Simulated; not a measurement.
# HfB: structure types compared, part 3 of 3

2 trial structures of HfB are relaxed, then compared.

DFT PBE, scalar-relativistic, plane waves, PAW.

## 8. The relaxation (candidate B)

Contents of input.yaml:

```yaml
crystal:
  lattice:
    - [3.006572113, 0.0, 0.0]
    - [0.0, 3.006572113, 0.0]
    - [0.0, 0.0, 3.006572113]
  atoms:
    - { symbol: Hf, position: [0.0, 0.0, 0.0] }
    - { symbol: B, position: [0.5, 0.5, 0.5] }
basis:
  ecutwfc: 420
kpoints:
  mp_grid: { grid: [18, 18, 18] }
hamiltonian:
  xc: pbe
scf:
  occupations: { method: gaussian, width: 0.1 }
output:
  forces: true
  stress: true
  eigenvalues: true
  write_density: true
  write_potential: true
  elf: true
  volumetric_format: npy
relax:
  adjacent_minimum: "off"
  f_tol: 0.01
  max_steps: 80
  cell: { stress_tol: 0.05 }
```

Launch:

```console
$ dft run input.yaml --threads 1 --pin off --max-ram 2560MiB --backend cpu --events-out ev --progress --plain --runs-dir out
```

What it wrote:

```text
Warning: RAYON_NUM_THREADS=1 ignored (pool sized by the plan → 1); use --threads N
Engine: dft, x86_64-unknown-linux-gnu
Pseudopotentials: kind: paw
Pseudopotential: Hf, paw, valence charge 26, recommended cutoff 420 eV (normal), Hf.paw
Pseudopotential: B, paw, valence charge 3, recommended cutoff 420 eV (normal), B.paw
Functional definition: PBE
  parameter kappa = 0.804
  parameter beta = 0.06672455060314922
  exchange = pbe_x(kappa = kappa, mu = beta*pi^2/3)
  correlation = pbe_c(beta = beta)
Crystal: 2 atoms, lattice volume = 27.178 Å³
Basis set: ecut = 420 eV, 515 PW (Γ), exchange–correlation on 48×48×48 points (8 copies of the dense FFT grid, shifted against one another)
Bands: 19, of which v1, the nominal top of the filled ones, is band 15 counted from 1 (14 counted from 0)
Symmetry: 48 space group operations
Space group: Pm-3m (ITA 221), of the structure as read, at distance tolerance 3.0e-5 Å
k-points: 220 of 5832
Non-local potential: Hf, projectors of the file, l = 0: 3, l = 1: 2, l = 2: 2, l = 3: 3
Non-local potential: B, projectors of the file, l = 0: 2, l = 1: 2, l = 2: 1
PAW form: soft (Blöchl's): semilocal exchange-correlation on the pseudo side does not see the compensation charge
PAW one-centre angular grid: Hf, 590 points (default); XC on 64 Gauss nodes
PAW one-centre angular grid: B, 110 points (default); XC on 64 Gauss nodes
Initial density: superposition of atomic densities (neutral atoms: chi_scale 0, normalization atom), corrected by the library's trained network
Initial wavefunctions: pseudopotential atomic-orbital guess
Functional: x = pbe(κ = 0.804, μ = 0.2195149727645171), c = pbe(β = 0.06672455060314922)
SCF iter   1: F=—  HF=-15876.926024 eV  |F-HF|=—  |Δ(HF+E_count)|=         —  Δρ=6.50e-3  dr2=1.61e-2  ethr=1.77e-3  ⟨swp⟩=4.5  Hψ=16730  notcnv=0
preconditioner: auto → none  [metal: Δε(μ)=0.002 eV  Ē_g=17.712 eV  σ=0.100 eV  W_gap=0.01  n_scr=6 (ndim 8)  ℏωp=37.0 eV  f_vac=0.000  D(μ)=2.77/eV (n_scr^D=32)  sad-step TF]
SCF iter   2: F=—  HF=-15876.924946 eV  |F-HF|=—  |Δ(HF+E_count)|=   1.08e-3  Δρ=4.38e-3  dr2=8.24e-3  ethr=5.56e-5  ⟨swp⟩=1.1  Hψ=5969  notcnv=0
SCF iter   3: F=—  HF=-15876.923948 eV  |F-HF|=—  |Δ(HF+E_count)|=   9.98e-4  Δρ=1.05e-3  dr2=3.32e-4  ethr=2.84e-5  ⟨swp⟩=2.0  Hψ=6293  notcnv=0  defer=2
SCF iter   4: F=—  HF=-15876.923395 eV  |F-HF|=—  |Δ(HF+E_count)|=   5.53e-4  Δρ=5.89e-4  dr2=3.20e-5  ethr=1.15e-6  ⟨swp⟩=2.0  Hψ=7411  notcnv=0  defer=2
SCF iter   5: F=—  HF=-15876.923408 eV  |F-HF|=—  |Δ(HF+E_count)|=   1.33e-5  Δρ=6.89e-5  dr2=2.01e-6  ethr=1.10e-7  ⟨swp⟩=2.3  Hψ=7451  notcnv=0  defer=2
SCF iter   6: F=—  HF=-15876.923408 eV  |F-HF|=—  |Δ(HF+E_count)|=   5.47e-7  Δρ=1.07e-5  dr2=1.21e-8  ethr=3.45e-10  ⟨swp⟩=7.2  Hψ=29065  notcnv=0
SCF iter   7: F=-15876.923408 eV  HF=-15876.923408 eV  |F-HF|=3.82e-10  |Δ(HF+E_count)|=   6.73e-8  Δρ=1.00e-6  dr2=1.31e-10  ethr=4.17e-11  ⟨swp⟩=8.6  Hψ=25814  notcnv=0
SCF 1 converged in 7 iterations: F = -15876.923408 eV  dr2 = 1.31e-10
relax step   1: F+E_penalty+E_count = -15876.92340779 eV  Δ(F+E_penalty+E_count) = +0.000e0 eV  max|allowed force component| = 1.118e-30 eV/Å  Δτ_max = 0.0000 Å  P = -1.077 GPa  Ω = 27.178 Å³  (7 SCF iters, dr2 threshold 1.00e-7 eV, accepted)
Crystal: 2 atoms, lattice volume = 26.760 Å³
Basis set: ecut = 420 eV, 485 PW (Γ), exchange–correlation on 48×48×48 points (8 copies of the dense FFT grid, shifted against one another)
Initial density: handed on by an earlier stage of this run
Initial wavefunctions: those handed on with the density
iter 1 solved again at ethr=1.67e-6 eV; its pass at ethr=3.10e-3 eV (dr2=4.86e-4 eV) is discarded
SCF iter   1: F=—  HF=-15876.923424 eV  |F-HF|=—  |Δ(HF+E_count)|=         —  Δρ=1.12e-3  dr2=4.49e-4  ethr=1.67e-6  ⟨swp⟩=2.1  Hψ=22118  notcnv=0
preconditioner: auto → none  [metal: Δε(μ)=0.002 eV  Ē_g=17.676 eV  σ=0.100 eV  W_gap=0.01  n_scr=6 (ndim 8)  ℏωp=37.3 eV  f_vac=0.000  D(μ)=2.66/eV (n_scr^D=32)]
SCF iter   2: F=—  HF=-15876.923323 eV  |F-HF|=—  |Δ(HF+E_count)|=   1.02e-4  Δρ=2.96e-4  dr2=2.56e-5  ethr=1.55e-6  ⟨swp⟩=2.4  Hψ=6138  notcnv=0
SCF iter   3: F=—  HF=-15876.923315 eV  |F-HF|=—  |Δ(HF+E_count)|=   7.24e-6  Δρ=7.80e-5  dr2=6.94e-7  ethr=8.82e-8  ⟨swp⟩=2.0  Hψ=6838  notcnv=0
SCF iter   4: F=—  HF=-15876.923315 eV  |F-HF|=—  |Δ(HF+E_count)|=   5.88e-8  Δρ=5.49e-5  dr2=3.79e-7  ethr=2.39e-9  ⟨swp⟩=2.0  Hψ=7434  notcnv=0
iter 5 did not close the SCF: its close was put off for the readings that it lacked (scf_convergence_deferred on its scf_iter line)
SCF iter   5: F=-15876.923316 eV  HF=-15876.923316 eV  |F-HF|=2.59e-8  |Δ(HF+E_count)|=   2.88e-7  Δρ=9.76e-6  dr2=2.04e-8  ethr=1.31e-9  ⟨swp⟩=2.0  Hψ=7310  notcnv=0
SCF iter   6: F=-15876.923316 eV  HF=-15876.923316 eV  |F-HF|=3.64e-10  |Δ(HF+E_count)|=   8.96e-9  Δρ=1.18e-6  dr2=3.22e-10  ethr=7.04e-11  ⟨swp⟩=5.6  Hψ=25790  notcnv=0
SCF 2 converged in 6 iterations: F = -15876.923316 eV  dr2 = 3.22e-10
relax step   2: F+E_penalty+E_count = -15876.92331571 eV  Δ(F+E_penalty+E_count) = +9.208e-5 eV  max|allowed force component| = 1.118e-30 eV/Å  Δτ_max = 0.0000 Å  P = +1.410 GPa  Ω = 26.760 Å³  energy of the carried Pulay correction = +3.040e-4 eV  (6 SCF iters, dr2 threshold 2.00e-7 eV, rejected (line search))
Crystal: 2 atoms, lattice volume = 26.995 Å³
iter 1 solved again at ethr=5.50e-7 eV; its pass at ethr=3.10e-3 eV (dr2=1.59e-4 eV) is discarded
SCF iter   1: F=—  HF=-15876.924198 eV  |F-HF|=—  |Δ(HF+E_count)|=         —  Δρ=6.30e-4  dr2=1.44e-4  ethr=5.50e-7  ⟨swp⟩=2.1  Hψ=21608  notcnv=0
preconditioner: auto → none  [metal: Δε(μ)=0.026 eV  Ē_g=17.679 eV  σ=0.100 eV  W_gap=0.15  n_scr=6 (ndim 8)  ℏωp=37.1 eV  f_vac=0.000  D(μ)=2.69/eV (n_scr^D=32)]
SCF iter   2: F=—  HF=-15876.924168 eV  |F-HF|=—  |Δ(HF+E_count)|=   3.04e-5  Δρ=1.66e-4  dr2=8.03e-6  ethr=4.97e-7  ⟨swp⟩=2.5  Hψ=6375  notcnv=0
SCF iter   3: F=—  HF=-15876.924161 eV  |F-HF|=—  |Δ(HF+E_count)|=   6.67e-6  Δρ=4.49e-5  dr2=2.39e-7  ethr=2.77e-8  ⟨swp⟩=2.0  Hψ=6770  notcnv=0
SCF iter   4: F=—  HF=-15876.924163 eV  |F-HF|=—  |Δ(HF+E_count)|=   1.54e-6  Δρ=3.08e-5  dr2=1.19e-7  ethr=8.23e-10  ⟨swp⟩=2.0  Hψ=7437  notcnv=0
SCF iter   5: F=—  HF=-15876.924163 eV  |F-HF|=—  |Δ(HF+E_count)|=   9.61e-8  Δρ=5.09e-6  dr2=5.57e-9  ethr=4.10e-10  ⟨swp⟩=2.0  Hψ=7307  notcnv=0
SCF iter   6: F=—  HF=-15876.924163 eV  |F-HF|=—  |Δ(HF+E_count)|=   2.34e-9  Δρ=5.82e-7  dr2=7.71e-11  ethr=1.92e-11  ⟨swp⟩=2.0  Hψ=7090  notcnv=0
SCF iter   7: F=-15876.924163 eV  HF=-15876.924163 eV  |F-HF|=0.00e0  |Δ(HF+E_count)|=  1.46e-11  Δρ=5.70e-8  dr2=3.60e-13  ethr=1.00e-12  ⟨swp⟩=6.0  Hψ=19850  notcnv=0
SCF 3 converged in 7 iterations: F = -15876.924163 eV  dr2 = 3.60e-13
relax step   3: F+E_penalty+E_count = -15876.92416306 eV  Δ(F+E_penalty+E_count) = -7.553e-4 eV  max|allowed force component| = 2.136e-31 eV/Å  Δτ_max = 0.0000 Å  P = -0.012 GPa  Ω = 26.995 Å³  energy of the carried Pulay correction = +1.322e-4 eV  (7 SCF iters, accepted)
Initial wavefunctions: pseudopotential atomic-orbital guess (no wavefunctions were taken with the density)
iter 1 solved again at ethr=2.35e-9 eV; its pass at ethr=3.10e-3 eV (dr2=6.81e-7 eV) is discarded
SCF iter   1: F=—  HF=-15876.924037 eV  |F-HF|=—  |Δ(HF+E_count)|=         —  Δρ=1.16e-5  dr2=4.71e-9  ethr=2.35e-9  ⟨swp⟩=4.0  Hψ=31603  notcnv=0
preconditioner: auto → none  [metal: Δε(μ)=0.003 eV  Ē_g=17.670 eV  σ=0.100 eV  W_gap=0.02  n_scr=6 (ndim 8)  ℏωp=37.1 eV  f_vac=0.000  D(μ)=2.68/eV (n_scr^D=32)]
SCF iter   2: F=—  HF=-15876.924037 eV  |F-HF|=—  |Δ(HF+E_count)|=   8.70e-8  Δρ=7.12e-6  dr2=4.20e-9  ethr=1.62e-11  ⟨swp⟩=3.0  Hψ=8733  notcnv=0
SCF iter   3: F=—  HF=-15876.924037 eV  |F-HF|=—  |Δ(HF+E_count)|=   2.38e-9  Δρ=3.70e-6  dr2=5.19e-10  ethr=1.45e-11  ⟨swp⟩=2.0  Hψ=7367  notcnv=0
SCF iter   4: F=—  HF=-15876.924037 eV  |F-HF|=—  |Δ(HF+E_count)|=   2.34e-9  Δρ=9.37e-7  dr2=3.53e-11  ethr=1.79e-12  ⟨swp⟩=2.8  Hψ=6878  notcnv=0
iter 5 did not close the SCF: its close was put off for the readings that it lacked (scf_convergence_deferred on its scf_iter line)
SCF iter   5: F=-15876.924037 eV  HF=-15876.924037 eV  |F-HF|=1.82e-12  |Δ(HF+E_count)|=  1.60e-10  Δρ=7.90e-8  dr2=4.30e-13  ethr=1.00e-12  ⟨swp⟩=1.0  Hψ=4180  notcnv=0
SCF iter   6: F=-15876.924037 eV  HF=-15876.924037 eV  |F-HF|=7.28e-12  |Δ(HF+E_count)|=  7.28e-12  Δρ=9.98e-9  dr2=9.60e-15  ethr=1.00e-12  ⟨swp⟩=4.1  Hψ=18268  notcnv=0
SCF 4 converged in 6 iterations: F = -15876.924037 eV  dr2 = 9.60e-15
relax step   4: F+E_penalty+E_count = -15876.92403687 eV  Δ(F+E_penalty+E_count) = +1.262e-4 eV  max|allowed force component| = 2.136e-31 eV/Å  Δτ_max = 0.0000 Å  P = -0.016 GPa  Ω = 26.995 Å³  stress off target by 1.64e-2 GPa  SCF on the basis re-selected at this cell (its energy is not comparable with the rows above)  (6 SCF iters)
basis re-selected at this cell: Δ(F+E_penalty+E_count) = +1.262e-4 eV, ΔP = -0.004 GPa vs the last step (what re-selecting the basis moved, of the pressure what is left beyond the Pulay correction that the steps carried, after the strain that the cell walked since its last selection, with what the two solves' SCF thresholds leave and, on support functions, any second-order correction that the steps lacked; it is no measure of the basis error at this ecutwfc). This SCF's stress stands 1.64e-2 GPa from its target on what of the cell is left free (relax.cell.stress_tol is 5.00e-2 GPa) and its largest allowed force component is 2.14e-31 eV/Å (relax.f_tol is 1.00e-2 eV/Å): within both
SCF converged after 6 iterations
Free energy (F): -15876.924037 eV
Harris-Foulkes:  -15876.924037 eV  (|F-HF|=7.28e-12)
Internal energy: -15876.910638 eV  (E = F + TS)
E sigma→0 (E₀):  -15876.917337 eV
Entropy (-TS):   -0.013399 eV (-6.699 meV/atom)
Fermi energy:    19.421116 eV
--- Per-component energies (eV) ---
  E_band       = 63.719579
  E_kinetic    = 470.223929
  E_local      = -5334.341725  (includes V_loc(G=0)·N_el)
  E_nonlocal   = -1231.574100
  E_hartree    = 2522.159053
  E_xc         = -331.966127
  E_vxc        = -304.171198  (∫ρ·V_xc dr)
  E_paw        = -7006.491755  (= ΣΔE_a)
  E_vpaw       = 1419.264575  (= ΣTr[D̂ρ^β])
  E_aug_tail   = -0.000004  (compensation charges beyond the density's cutoff)
  E_ewald      = -4964.919908
  E_smearing   = -0.013399  (= −TS)
  E_closure    = 0.000000  (closes the sum)
  Σ components = -15876.924037   (vs F -15876.924037, Δ=0.00e0)
--- Forces (eV/Å), atoms counted from 1 ---
  atom   1  Hf     0.00000000    -0.00000000     0.00000000
  atom   2  B     -0.00000000    -0.00000000    -0.00000000
  max |Σ_I F_I| component: 4.27e-31 eV/Å
--- Stress (GPa, compression-positive) ---
       -0.016377       0.000000       0.000000
        0.000000      -0.016377       0.000000
        0.000000       0.000000      -0.016377
  P = ⅓ Tr σ = -0.0164 GPa (-0.164 kbar)
--- Band table (eV; the first three rows and the last of 220) ---
  k-point 0: bands = ["-42.4269", "-10.8219", "-10.8219", "-10.8219", "7.6438", "7.6438", "7.6438", "7.6717", "7.6717", "7.6717", "7.6745", "8.5542", "17.4582", "17.4582", "21.7059", "21.7059", "21.7059", "24.7040", "24.7040"]
  k-point 1: bands = ["-42.4256", "-10.8466", "-10.8197", "-10.8197", "7.6430", "7.6446", "7.6446", "7.6691", "7.6725", "7.6725", "7.6742", "8.6204", "17.4454", "17.4866", "21.5606", "21.5606", "21.6536", "24.7185", "24.8523"]
  k-point 2: bands = ["-42.4219", "-10.9171", "-10.8132", "-10.8132", "7.6408", "7.6466", "7.6466", "7.6618", "7.6731", "7.6749", "7.6749", "8.8154", "17.3633", "17.5698", "21.1982", "21.1982", "21.5839", "24.7604", "25.2282"]
  k-point 219: bands = ["-42.3011", "-11.3638", "-11.3638", "-11.3638", "7.5894", "7.6488", "7.6488", "7.6488", "7.6905", "7.6905", "7.6905", "14.4924", "14.4924", "14.4924", "16.3577", "26.5023", "26.5023", "26.5023", "27.3908"]
--- Relaxed structure (3 steps of the walk, 2 accepted, 1 SCFs on fresh bases) ---
  F+E_penalty+E_count = -15876.92403687 eV   max|allowed force component| = 2.136e-31 eV/Å   (the final SCF, on the basis selected at the relaxed cell)
  cell:  # Å, volume = 26.9954 Å³
    - [2.999830658838499, 4.81482486096809e-35, 9.62964972193618e-35]
    - [-3.209883240645393e-35, 2.999830658838499, 8.024708101613482e-36]
    - [0.0, 8.024708101613482e-36, 2.999830658838499]
  atoms:
    - { symbol: Hf, position: [-1.3028189440050403e-119, 4.3618995380645216e-49, 4.5515473440673275e-49] }
    - { symbol: B, position: [0.5, 0.5, 0.5] }
```

Wall time 1.9 min (1 thread of an x86-64 CPU, shared host); peak memory 0.43 GiB.

The steps of the relaxation:

| step | energy from step 1 (eV/cell) | largest force component (eV/Å) | pressure (GPa) | volume (Å³) |
| --- | --- | --- | --- | --- |
| 1 | 0.0000 | 0.0000 | -1.08 | 27.18 |
| 2 | 0.0001 | 0.0000 | 1.41 | 26.76 |
| 3 | -0.0008 | 0.0000 | -0.01 | 27.00 |
| 4 | -0.0006 | 0.0000 | -0.02 | 27.00 |

Step 1 is the start. Step 4 repeats the geometry before it on a plane-wave basis chosen anew for that cell, so its energy need not be comparable with the rows above. Step 2 was tried and not accepted.

|  | before | after | change |
| --- | --- | --- | --- |
| a (Å) | 3.007 | 3.000 | -0.2 % |
| b (Å) | 3.007 | 3.000 | -0.2 % |
| c (Å) | 3.007 | 3.000 | -0.2 % |
| volume (Å³/atom) | 13.59 | 13.50 | -0.7 % |
| shortest distance (Å) | 2.604 | 2.598 | -0.2 % |
| space group (0.01 Å) | Pm-3m | Pm-3m | same |

Forces and stress were held to the start's 48 operations: a distortion of lower symmetry was not tested.

Density in a lattice plane of the grid's cell (edges 3.00 and 3.00 Å, at 0.000 of the third edge), which holds Hf.

Ten even steps from '0' (0.20 e/Å³) to '9' (35.50 e/Å³):
```
876431000000000000013467
665321000000000000012356
433210000000000000001233
211100000000000000000111
000000000000000000000000
000000000000000000000000
000000000000000000000000
000000000000000000000000
000000000000000000000000
000000000000000000000000
000000000000000000000000
000000000000000000000000
000000000000000000000000
000000000000000000000000
000000000000000000000000
211100000000000000000111
433210000000000000001233
665321000000000000012356
876431000000000000013467
997531000000000000013579
```
Columns run along the first of these edges and rows up along the second, over one cell in 24 and 20 even steps from the bottom left corner. Atoms in the plane (fractional): Hf at (0.00, 0.00).

ELF in the same plane.

Ten even steps from '0' (0.13) to '9' (0.84):
```
999998642101110124689999
999998531001110013589999
999986420001110002468999
998864200001110000246889
776532000012221000023567
443210000122222100001234
111000001223332210000011
000000112233333221100000
111111223334443332211111
111111223334443332211111
111111223334443332211111
000000112233333221100000
111000001223332210000011
443210000122222100001234
776532000012221000023567
998864200001110000246889
999986420001110002468999
999998531001110013589999
999998642101110124689999
899999752101110125799999
```
Columns run along the first of these edges and rows up along the second, over one cell in 24 and 20 even steps from the bottom left corner. Atoms in the plane (fractional): Hf at (0.00, 0.00).

Both are smooth fields of the valence electrons: close to the nuclei they are not physical.

Outside the cores ELF peaks at 0.73 in the shell around B, 0.9 Å from B.

## 9. A run with other settings

Edit input.yaml of step 8 so:

```diff
@@ -16,10 +16,7 @@
   occupations: { method: gaussian, width: 0.1 }
+  max_iter: 75
 output:
   forces: true
+  eigenvalues: true
   stress: true
-  eigenvalues: true
-  write_density: true
-  write_potential: true
-  elf: true
-  volumetric_format: npy
 relax:
@@ -29 +26,3 @@
   cell: { stress_tol: 0.05 }
+magnetization:
+  spin_polarized: 2.5
```

Launch:

```console
$ dft run input.yaml --threads 1 --pin off --max-ram 2560MiB --backend cpu --events-out ev --progress --plain --runs-dir out
```

What it wrote:

```text
Error: YAML parse error: error: line 28 column 19: invalid boolean (strict mode expects true/false)
  --> <input>:28:19
   |
26 |   cell: { stress_tol: 0.05 }
27 | magnetization:
28 |   spin_polarized: 2.5
   |                   ^ invalid boolean (strict mode expects true/false)
```

Run time: 0.04 s. Hardware: 1 thread, shared host; peak memory 0.04 GiB.

## 10. What went wrong

The program refused the input before any cycle. The line that matters: «line 28 column 19: invalid boolean (strict mode expects true/false)»

The suspect setting: magnetization.spin_polarized is 2.5. The parser can't turn the typed value into what the key holds.

Remedy: delete magnetization.spin_polarized (the default then holds).

## 11. What came out

What follows sums up all 3 parts.

Formation energies count from the elements, computed with the same settings in runs not shown here.

| candidate | start | space group at the end | atoms | volume (Å³/atom) | energy above the lowest (meV/atom) | gap on the mesh (eV) | formation energy (eV/atom) |
| --- | --- | --- | --- | --- | --- | --- | --- |
| A | structure reported for this formula (Fm-3m, No. 225) | Fm-3m | 2 | 14.12 | 0.0 | 0.00 | -0.417 |
| B | caesium chloride type (Pm-3m, No. 221) | Pm-3m | 2 | 13.50 | 596.1 | 0.00 | +0.179 |

In words: A (Fm-3m) is lowest, 596 meV/atom under B. Other structures, not tried here, may lie lower. With -0.42 eV/atom the lowest lies under the elements, which doesn't yet make it stable against other compounds of them. Spin-orbit coupling is left out for Hf.
